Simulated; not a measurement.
# InP: scans of the energy surface, part 2 of 3

Aim: for InP, disturb the structure and relax it again.

DFT r2SCAN, scalar-relativistic, plane waves, PAW. The steps go on from the part before.

**8. Relaxation of the disturbed structure**

The COD entry's cell or inner coordinates are ideal or old and differ from later refinements, so a difference from it is no clean test against experiment.

input.yaml

```yaml
crystal:
  lattice:
    - [0.0, 2.9535689347, 2.9535689347]
    - [2.9535689347, 0.0, 2.9535689347]
    - [2.9535689347, 2.9535689347, 0.0]
  atoms:
    - { symbol: In, position: [-0.2803307028, 0.1806066213, 0.126225923] }
    - { symbol: P, position: [1.0303307028, 0.5693933787, 0.623774077] }
basis:
  ecutwfc: 500
kpoints:
  mp_grid: { grid: [8, 8, 8] }
hamiltonian:
  xc: r2scan
scf:
  occupations: { method: gaussian, width: 0.05 }
output:
  forces: true
  stress: true
  eigenvalues: true
  write_density: true
  write_potential: true
  elf: true
  volumetric_format: npy
relax:
  adjacent_minimum: "off"
  f_tol: 0.01
  max_steps: 80
  cell: { stress_tol: 0.1 }
```

Run with:

```bash
> dft run input.yaml --threads 1 --pin off --max-ram 2560MiB --backend cpu --events-out ev --progress --plain --runs-dir out
```

What it wrote:

```text
Warning: RAYON_NUM_THREADS=1 ignored (pool sized by the plan → 1); use --threads N
Engine: dft, x86_64-unknown-linux-gnu
Pseudopotentials: kind: paw
Pseudopotential: In, paw, valence charge 13, recommended cutoff 500 eV (meta_gga), In.paw
Pseudopotential: P, paw, valence charge 5, recommended cutoff 500 eV (meta_gga), P.paw
Functional definition: r2SCAN
  parameter k0 = 0.174
  parameter k1 = 0.065
  parameter a1 = 4.9479
  exchange = r2scan_x(k0 = k0, k1 = k1, a1 = a1)
  correlation = r2scan_c
Crystal: 2 atoms, lattice volume = 51.531 Å³
Basis set: ecut = 500 eV, 1291 PW (Γ), exchange–correlation on 128×128×128 points (64 copies of the dense FFT grid, shifted against one another)
Bands: 13, of which v1, the nominal top of the filled ones, is band 9 counted from 1 (8 counted from 0)
Symmetry: 1 space group operations
Space group: P1 (ITA 1), of the structure as read, at distance tolerance 3.7e-5 Å
k-points: 260 of 512 (time reversal used)
Non-local potential: In, projectors of the file, l = 0: 2, l = 1: 2, l = 2: 2, l = 3: 2
Non-local potential: P, projectors of the file, l = 0: 2, l = 1: 2, l = 2: 2
PAW form: soft (Blöchl's): semilocal exchange-correlation on the pseudo side does not see the compensation charge
PAW frozen core: In, regenerated for the run's functional (the file was generated under x = pbe(κ = 0.804, μ = 0.2195149727645171), c = pbe(β = 0.06672455060314922))
PAW frozen core: P, regenerated for the run's functional (the file was generated under x = pbe(κ = 0.804, μ = 0.2195149727645171), c = pbe(β = 0.06672455060314922))
PAW one-centre angular grid: In, 590 points (default); XC on 289 of its mesh's 2783 points in the sphere
PAW one-centre angular grid: P, 302 points (default); XC on 160 Gauss nodes
Initial density: superposition of atomic densities (neutral atoms: chi_scale 0, normalization atom), corrected by the library's trained network
Initial wavefunctions: pseudopotential atomic-orbital guess
Functional: x = r2scan, c = r2scan; τ floored in thin density (d = 2e-4 eV/Å³)
SCF iter   1: F=—  HF=-6370.102111 eV  |F-HF|=—  |Δ(HF+E_count)|=         —  Δρ=7.07e-3  dr2=2.11e-2  dr2_τ=1.34e-2  ethr=1.77e-3  ⟨swp⟩=6.4  Hψ=23198  notcnv=0
preconditioner: auto → Kerker (q_TF=auto, 2.290 Å⁻¹)  [metal: Δε(μ)=0.019 eV  Ē_g=15.432 eV  σ=0.050 eV  W_gap=0.21  n_scr=14 (ndim 8)  ℏωp=21.9 eV  f_vac=0.000  D(μ)=0.23/eV (n_scr^D=0)]
SCF iter   2: F=—  HF=-6370.108789 eV  |F-HF|=—  |Δ(HF+E_count)|=   6.68e-3  Δρ=3.81e-3  dr2=7.13e-3  dr2_τ=1.27e-4  ethr=1.17e-4  ⟨swp⟩=2.4  Hψ=8006  notcnv=0
SCF iter   3: F=—  HF=-6370.108854 eV  |F-HF|=—  |Δ(HF+E_count)|=   6.55e-5  Δρ=8.57e-4  dr2=7.15e-4  dr2_τ=1.56e-5  ethr=3.96e-5  ⟨swp⟩=2.4  Hψ=5838  notcnv=0
SCF iter   4: F=—  HF=-6370.108976 eV  |F-HF|=—  |Δ(HF+E_count)|=   1.21e-4  Δρ=2.63e-4  dr2=5.04e-5  dr2_τ=2.58e-6  ethr=3.97e-6  ⟨swp⟩=2.6  Hψ=5008  notcnv=0
SCF iter   5: F=—  HF=-6370.108997 eV  |F-HF|=—  |Δ(HF+E_count)|=   2.18e-5  Δρ=9.11e-5  dr2=8.43e-6  dr2_τ=2.63e-7  ethr=2.80e-7  ⟨swp⟩=2.6  Hψ=5101  notcnv=0
SCF iter   6: F=—  HF=-6370.109000 eV  |F-HF|=—  |Δ(HF+E_count)|=   2.30e-6  Δρ=3.24e-5  dr2=8.50e-7  dr2_τ=2.59e-8  ethr=4.68e-8  ⟨swp⟩=2.7  Hψ=5648  notcnv=0
SCF iter   7: F=-6370.109000 eV  HF=-6370.109000 eV  |F-HF|=1.61e-8  |Δ(HF+E_count)|=   1.98e-7  Δρ=8.79e-6  dr2=4.10e-8  dr2_τ=2.54e-9  ethr=5.56e-10  ⟨swp⟩=11.0  Hψ=32173  notcnv=0
SCF 1 converged in 7 iterations: F = -6370.109000 eV  dr2 = 4.10e-8
relax step   1: F+E_penalty+E_count = -6370.10899986 eV  Δ(F+E_penalty+E_count) = +0.000e0 eV  max|allowed force component| = 4.760e0 eV/Å  Δτ_max = 0.0000 Å  P = +6.054 GPa  Ω = 51.531 Å³  (7 SCF iters, dr2 threshold 1.00e-7 eV, accepted)
Crystal: 2 atoms, lattice volume = 49.169 Å³
Basis set: ecut = 500 eV, 1255 PW (Γ), exchange–correlation on 128×128×128 points (64 copies of the dense FFT grid, shifted against one another)
Initial density: handed on by an earlier stage of this run
Initial wavefunctions: those handed on with the density
iter 1 solved again at ethr=5.18e-4 eV; its pass at ethr=3.10e-3 eV (dr2=9.32e-2 eV) is discarded
SCF iter   1: F=—  HF=-6370.592002 eV  |F-HF|=—  |Δ(HF+E_count)|=         —  Δρ=1.36e-2  dr2=9.39e-2  dr2_τ=4.96e-1  ethr=5.18e-4  ⟨swp⟩=1.3  Hψ=29277  notcnv=0
preconditioner: auto → none  [insulator: Δε(μ)=0.058 eV  Ē_g=15.507 eV  σ=0.050 eV  W_gap=0.56  n_scr=14 (ndim 8)  ℏωp=22.5 eV  f_vac=0.000  D(μ)=0.24/eV (n_scr^D=0)  ε∞_Penn≈3.1]
SCF iter   2: F=—  HF=-6370.869362 eV  |F-HF|=—  |Δ(HF+E_count)|=   2.77e-1  Δρ=4.73e-3  dr2=1.06e-2  dr2_τ=1.90e-3  ethr=5.18e-4  ⟨swp⟩=3.1  Hψ=7829  notcnv=0
SCF iter   3: F=—  HF=-6370.869376 eV  |F-HF|=—  |Δ(HF+E_count)|=   1.42e-5  Δρ=2.66e-3  dr2=1.91e-3  dr2_τ=6.99e-5  ethr=5.87e-5  ⟨swp⟩=3.0  Hψ=6787  notcnv=0
SCF iter   4: F=—  HF=-6370.870553 eV  |F-HF|=—  |Δ(HF+E_count)|=   1.18e-3  Δρ=3.97e-4  dr2=1.25e-4  dr2_τ=7.25e-6  ethr=1.06e-5  ⟨swp⟩=2.7  Hψ=5535  notcnv=0
SCF iter   5: F=—  HF=-6370.870529 eV  |F-HF|=—  |Δ(HF+E_count)|=   2.45e-5  Δρ=1.24e-4  dr2=9.29e-6  dr2_τ=2.76e-7  ethr=6.94e-7  ⟨swp⟩=3.0  Hψ=6395  notcnv=0
SCF iter   6: F=—  HF=-6370.870528 eV  |F-HF|=—  |Δ(HF+E_count)|=   9.48e-7  Δρ=4.02e-5  dr2=5.50e-7  dr2_τ=2.78e-8  ethr=5.16e-8  ⟨swp⟩=2.6  Hψ=5986  notcnv=0
SCF iter   7: F=-6370.870528 eV  HF=-6370.870528 eV  |F-HF|=8.54e-9  |Δ(HF+E_count)|=   2.26e-7  Δρ=9.71e-6  dr2=3.20e-8  dr2_τ=1.42e-9  ethr=1.11e-9  ⟨swp⟩=12.0  Hψ=28369  notcnv=0
SCF 2 converged in 7 iterations: F = -6370.870528 eV  dr2 = 3.20e-8
  Residual-converged pass: ⟨swp⟩=1.0  Hψ=4432  notcnv=0  max |occ|·‖R‖ = 7.1e-9 eV (tolerance 1.0e-8 eV)  dr2=3.20e-8  dr2_τ=1.42e-9  dr2_onsite=6.91e-9  max |Δocc| = 3.1e-10
relax step   2: F+E_penalty+E_count = -6370.87052826 eV  Δ(F+E_penalty+E_count) = -7.615e-1 eV  max|allowed force component| = 7.187e-1 eV/Å  Δτ_max = 0.1398 Å  P = +3.530 GPa  Ω = 49.169 Å³  energy of the carried Pulay correction = +2.755e-4 eV  (7 SCF iters, dr2 threshold 2.00e-7 eV, accepted)
Crystal: 2 atoms, lattice volume = 50.864 Å³
Basis set: ecut = 500 eV, 1297 PW (Γ), exchange–correlation on 128×128×128 points (64 copies of the dense FFT grid, shifted against one another)
iter 1 solved again at ethr=1.88e-5 eV; its pass at ethr=3.10e-3 eV (dr2=3.38e-3 eV) is discarded
SCF iter   1: F=—  HF=-6370.895701 eV  |F-HF|=—  |Δ(HF+E_count)|=         —  Δρ=2.09e-3  dr2=3.39e-3  dr2_τ=1.37e-2  ethr=1.88e-5  ⟨swp⟩=2.0  Hψ=27971  notcnv=0
preconditioner: auto → none  [insulator: Δε(μ)=0.058 eV  Ē_g=15.275 eV  σ=0.050 eV  W_gap=0.58  n_scr=14 (ndim 8)  ℏωp=22.1 eV  f_vac=0.000  D(μ)=0.29/eV (n_scr^D=0)  ε∞_Penn≈3.1]
SCF iter   2: F=—  HF=-6370.923724 eV  |F-HF|=—  |Δ(HF+E_count)|=   2.80e-2  Δρ=1.20e-3  dr2=7.78e-4  dr2_τ=3.05e-5  ethr=1.88e-5  ⟨swp⟩=2.2  Hψ=6805  notcnv=0
SCF iter   3: F=—  HF=-6370.923783 eV  |F-HF|=—  |Δ(HF+E_count)|=   5.95e-5  Δρ=5.08e-4  dr2=8.15e-5  dr2_τ=6.12e-6  ethr=4.32e-6  ⟨swp⟩=2.9  Hψ=5598  notcnv=0
SCF iter   4: F=—  HF=-6370.923842 eV  |F-HF|=—  |Δ(HF+E_count)|=   5.89e-5  Δρ=1.84e-4  dr2=1.56e-5  dr2_τ=6.25e-7  ethr=4.53e-7  ⟨swp⟩=3.0  Hψ=5924  notcnv=0
SCF iter   5: F=—  HF=-6370.923849 eV  |F-HF|=—  |Δ(HF+E_count)|=   7.02e-6  Δρ=4.36e-5  dr2=1.42e-6  dr2_τ=4.06e-8  ethr=8.68e-8  ⟨swp⟩=3.0  Hψ=6380  notcnv=0
SCF iter   6: F=-6370.923849 eV  HF=-6370.923849 eV  |F-HF|=9.67e-9  |Δ(HF+E_count)|=   2.42e-7  Δρ=8.70e-6  dr2=2.82e-8  dr2_τ=2.06e-9  ethr=1.11e-9  ⟨swp⟩=11.0  Hψ=33813  notcnv=0
SCF 3 converged in 6 iterations: F = -6370.923849 eV  dr2 = 2.82e-8
  Residual-converged pass: ⟨swp⟩=1.0  Hψ=4427  notcnv=0  max |occ|·‖R‖ = 7.1e-9 eV (tolerance 1.0e-8 eV)  dr2=2.82e-8  dr2_τ=2.06e-9  dr2_onsite=1.10e-9  max |Δocc| = 2.6e-11
relax step   3: F+E_penalty+E_count = -6370.92384909 eV  Δ(F+E_penalty+E_count) = -5.332e-2 eV  max|allowed force component| = 3.372e-1 eV/Å  Δτ_max = 0.0121 Å  P = +0.827 GPa  Ω = 50.864 Å³  energy of the carried Pulay correction = +7.650e-5 eV  (6 SCF iters, dr2 threshold 2.00e-7 eV, accepted)
[... from here on, the SCF cycles and remarks between the steps are left out ...]
relax step   4: F+E_penalty+E_count = -6371.04124882 eV  Δ(F+E_penalty+E_count) = -1.174e-1 eV  max|allowed force component| = 4.729e-1 eV/Å  Δτ_max = 0.0815 Å  P = -1.642 GPa  Ω = 51.204 Å³  energy of the carried Pulay correction = +3.740e-5 eV  (7 SCF iters, dr2 threshold 2.00e-7 eV, accepted)
relax step   5: F+E_penalty+E_count = -6371.21735798 eV  Δ(F+E_penalty+E_count) = -1.761e-1 eV  max|allowed force component| = 5.443e-1 eV/Å  Δτ_max = 0.0760 Å  P = -1.837 GPa  Ω = 50.405 Å³  energy of the carried Pulay correction = +1.298e-4 eV  (7 SCF iters, dr2 threshold 2.00e-7 eV, accepted)
relax step   6: F+E_penalty+E_count = -6371.38327770 eV  Δ(F+E_penalty+E_count) = -1.659e-1 eV  max|allowed force component| = 4.217e-1 eV/Å  Δτ_max = 0.0592 Å  P = -1.834 GPa  Ω = 50.979 Å³  energy of the carried Pulay correction = +6.328e-5 eV  (7 SCF iters, dr2 threshold 2.00e-7 eV, accepted)
relax step   7: F+E_penalty+E_count = -6371.54317587 eV  Δ(F+E_penalty+E_count) = -1.599e-1 eV  max|allowed force component| = 2.265e-1 eV/Å  Δτ_max = 0.0726 Å  P = +0.130 GPa  Ω = 50.422 Å³  energy of the carried Pulay correction = +1.278e-4 eV  (6 SCF iters, dr2 threshold 2.00e-7 eV, accepted)
relax step   8: F+E_penalty+E_count = -6371.62178860 eV  Δ(F+E_penalty+E_count) = -7.861e-2 eV  max|allowed force component| = 2.481e-1 eV/Å  Δτ_max = 0.0263 Å  P = +1.408 GPa  Ω = 49.993 Å³  energy of the carried Pulay correction = +1.779e-4 eV  (6 SCF iters, dr2 threshold 2.00e-7 eV, accepted)
relax step   9: F+E_penalty+E_count = -6371.67295896 eV  Δ(F+E_penalty+E_count) = -5.117e-2 eV  max|allowed force component| = 1.669e-1 eV/Å  Δτ_max = 0.0046 Å  P = +1.142 GPa  Ω = 50.303 Å³  energy of the carried Pulay correction = +1.416e-4 eV  (6 SCF iters, dr2 threshold 2.00e-7 eV, accepted)
relax step  10: F+E_penalty+E_count = -6371.69614625 eV  Δ(F+E_penalty+E_count) = -2.319e-2 eV  max|allowed force component| = 4.752e-2 eV/Å  Δτ_max = 0.0085 Å  P = +0.197 GPa  Ω = 50.826 Å³  energy of the carried Pulay correction = +8.096e-5 eV  (6 SCF iters, dr2 threshold 2.00e-7 eV, accepted)
relax step  11: F+E_penalty+E_count = -6371.69658894 eV  Δ(F+E_penalty+E_count) = -4.427e-4 eV  max|allowed force component| = 9.600e-4 eV/Å  Δτ_max = 0.0035 Å  P = +0.013 GPa  Ω = 50.928 Å³  energy of the carried Pulay correction = +6.918e-5 eV  (5 SCF iters, dr2 threshold 2.00e-7 eV, accepted)
Basis set: ecut = 500 eV, 1307 PW (Γ), exchange–correlation on 180×128×128 points (64 copies of the dense FFT grid, shifted against one another)
Initial wavefunctions: pseudopotential atomic-orbital guess (no wavefunctions were taken with the density)
iter 1 solved again at ethr=1.92e-6 eV; its pass at ethr=3.10e-3 eV (dr2=3.46e-4 eV) is discarded
SCF iter   1: F=—  HF=-6371.724456 eV  |F-HF|=—  |Δ(HF+E_count)|=         —  Δρ=7.47e-4  dr2=6.29e-5  dr2_τ=1.02e-4  ethr=1.92e-6  ⟨swp⟩=2.6  Hψ=31337  notcnv=0
preconditioner: auto → none  [insulator: Δε(μ)=0.931 eV  Ē_g=15.423 eV  σ=0.050 eV  W_gap=1.00  n_scr=14 (ndim 8)  ℏωp=22.1 eV  f_vac=0.014  D(μ)=0.00/eV (n_scr^D=0)  ε∞_Penn≈3.0]
SCF iter   2: F=—  HF=-6371.724671 eV  |F-HF|=—  |Δ(HF+E_count)|=   2.16e-4  Δρ=3.56e-4  dr2=1.13e-5  dr2_τ=6.77e-6  ethr=3.49e-7  ⟨swp⟩=2.0  Hψ=5686  notcnv=0
SCF iter   3: F=—  HF=-6371.724735 eV  |F-HF|=—  |Δ(HF+E_count)|=   6.39e-5  Δρ=8.55e-5  dr2=1.10e-6  dr2_τ=3.07e-7  ethr=6.26e-8  ⟨swp⟩=2.1  Hψ=4975  notcnv=0
SCF iter   4: F=—  HF=-6371.724739 eV  |F-HF|=—  |Δ(HF+E_count)|=   3.55e-6  Δρ=1.61e-5  dr2=6.00e-8  dr2_τ=1.12e-8  ethr=6.12e-9  ⟨swp⟩=2.1  Hψ=5749  notcnv=0
SCF iter   5: F=—  HF=-6371.724739 eV  |F-HF|=—  |Δ(HF+E_count)|=   1.28e-7  Δρ=3.58e-6  dr2=5.25e-9  dr2_τ=2.97e-10  ethr=3.33e-10  ⟨swp⟩=3.4  Hψ=7003  notcnv=0
SCF iter   6: F=-6371.724739 eV  HF=-6371.724739 eV  |F-HF|=7.64e-11  |Δ(HF+E_count)|=   3.16e-9  Δρ=4.35e-7  dr2=4.88e-11  dr2_τ=5.93e-12  ethr=1.00e-12  ⟨swp⟩=7.2  Hψ=23817  notcnv=0
SCF 12 converged in 6 iterations: F = -6371.724739 eV  dr2 = 4.88e-11
relax step  12: F+E_penalty+E_count = -6371.72473905 eV  Δ(F+E_penalty+E_count) = -2.815e-2 eV  max|allowed force component| = 9.735e-4 eV/Å  Δτ_max = 0.0000 Å  P = +0.744 GPa  Ω = 50.928 Å³  stress off target by 2.12e0 GPa  SCF on the basis re-selected at this cell (its energy is not comparable with the rows above)  (6 SCF iters)
basis re-selected at this cell: Δ(F+E_penalty+E_count) = -2.815e-2 eV, ΔP = +0.731 GPa vs the last step (what re-selecting the basis moved, of the pressure what is left beyond the Pulay correction that the steps carried, after the strain that the cell walked since its last selection, with what the two solves' SCF thresholds leave and, on support functions, any second-order correction that the steps lacked; it is no measure of the basis error at this ecutwfc). The dense FFT grid was sized anew with the basis: this SCF ran on 45×32×32 points, the steps before it on 32×32×32, so part of this shift can come from that change (see relax.cell in the input reference). This SCF's stress stands 2.12e0 GPa from its target on what of the cell is left free (relax.cell.stress_tol is 1.00e-1 GPa) and its largest allowed force component is 9.73e-4 eV/Å (relax.f_tol is 1.00e-2 eV/Å): not within both, so this SCF does not close the relaxation
Crystal: 2 atoms, lattice volume = 51.312 Å³
iter 1 solved again at ethr=2.77e-6 eV; its pass at ethr=3.10e-3 eV (dr2=4.99e-4 eV) is discarded
SCF iter   1: F=—  HF=-6371.727696 eV  |F-HF|=—  |Δ(HF+E_count)|=         —  Δρ=9.74e-4  dr2=5.03e-4  dr2_τ=2.91e-3  ethr=2.77e-6  ⟨swp⟩=2.0  Hψ=27905  notcnv=0
preconditioner: auto → none  [insulator: Δε(μ)=0.968 eV  Ē_g=15.391 eV  σ=0.050 eV  W_gap=1.00  n_scr=14 (ndim 8)  ℏωp=22.0 eV  f_vac=0.015  D(μ)=0.00/eV (n_scr^D=0)  ε∞_Penn≈3.0]
SCF iter   2: F=—  HF=-6371.735249 eV  |F-HF|=—  |Δ(HF+E_count)|=   7.55e-3  Δρ=7.24e-4  dr2=2.76e-4  dr2_τ=3.23e-6  ethr=2.77e-6  ⟨swp⟩=2.0  Hψ=6759  notcnv=0
Step cancelled. What follows is not a result of the run: it is the report of the last solve that finished, which converged after 6 SCF iterations.
Free energy (F): -6371.724739 eV
Harris-Foulkes:  -6371.724739 eV  (|F-HF|=7.64e-11)
Internal energy: -6371.724739 eV  (E = F + TS)
E sigma→0 (E₀):  -6371.724739 eV
Fermi energy:    7.288057 eV
--- Per-component energies (eV) ---
  E_band       = -63.830652
  E_kinetic    = 313.007568
  E_local      = -1406.076465  (includes V_loc(G=0)·N_el)
  E_nonlocal   = 401.555937
  E_hartree    = 555.501173
  E_xc         = -258.916050
  E_vxc        = -171.116547  (∫ρ·V_xc dr)
  E_paw        = -4761.388357  (= ΣΔE_a)
  E_vpaw       = -322.419399  (= ΣTr[D̂ρ^β])
  E_aug_tail   = 0.000008  (compensation charges beyond the density's cutoff)
  E_vtau       = 10.215938  (kinetic-family band-sum trace: ∫τ·v_τ [+ j·A + Jᵃ·Aᵃ] dr)
  E_ewald      = -1216.283256
  E_core_change = 0.874704  (= ΣΔE_core)
  E_smearing   = -0.000000  (= −TS)
  E_closure    = 0.000000  (closes the sum)
  Σ components = -6371.724739   (vs F -6371.724739, Δ=0.00e0)
--- Forces (eV/Å), atoms counted from 1 ---
  atom   1  In     0.00097363    -0.00008097    -0.00010670
  atom   2  P     -0.00097335     0.00008149     0.00010725
  max |Σ_I F_I| component: 5.50e-7 eV/Å
--- Stress (GPa, compression-positive) ---
        0.023154      -0.000577       0.000309
       -0.000577       1.110119       1.013395
        0.000309       1.013395       1.097746
  P = ⅓ Tr σ = 0.7437 GPa (7.437 kbar)
--- Band table (eV; the first three rows and the last of 260) ---
  k-point 0: bands = ["-8.0227", "-8.0225", "-8.0017", "-7.8595", "-7.8518", "-5.2403", "6.5872", "6.5917", "6.8231", "7.7530", "11.0545", "11.1376", "11.1453"]
  k-point 1: bands = ["-8.0557", "-8.0063", "-7.9886", "-7.8606", "-7.8508", "-5.0029", "5.1151", "6.1081", "6.2971", "9.1413", "10.5210", "11.6785", "12.0131"]
  k-point 2: bands = ["-8.1249", "-7.9665", "-7.9559", "-7.8747", "-7.8402", "-4.3415", "3.2406", "5.2569", "5.3793", "9.5713", "10.1217", "13.1620", "13.7875"]
  k-point 259: bands = ["-8.1402", "-7.9818", "-7.9686", "-7.8524", "-7.8307", "-3.4812", "0.8584", "5.5160", "5.8498", "8.4602", "11.6405", "12.0486", "14.2202"]
End of that report.
Error: SIGTERM received: cancelled by the caller after 2 completed SCF iterations
```

Wall time 18 min (1 thread of Intel Xeon at 2.50GHz (Skylake/Cascade Lake), shared host).

It was stopped at the time limit.

(Part 2 of 3 ends here.)
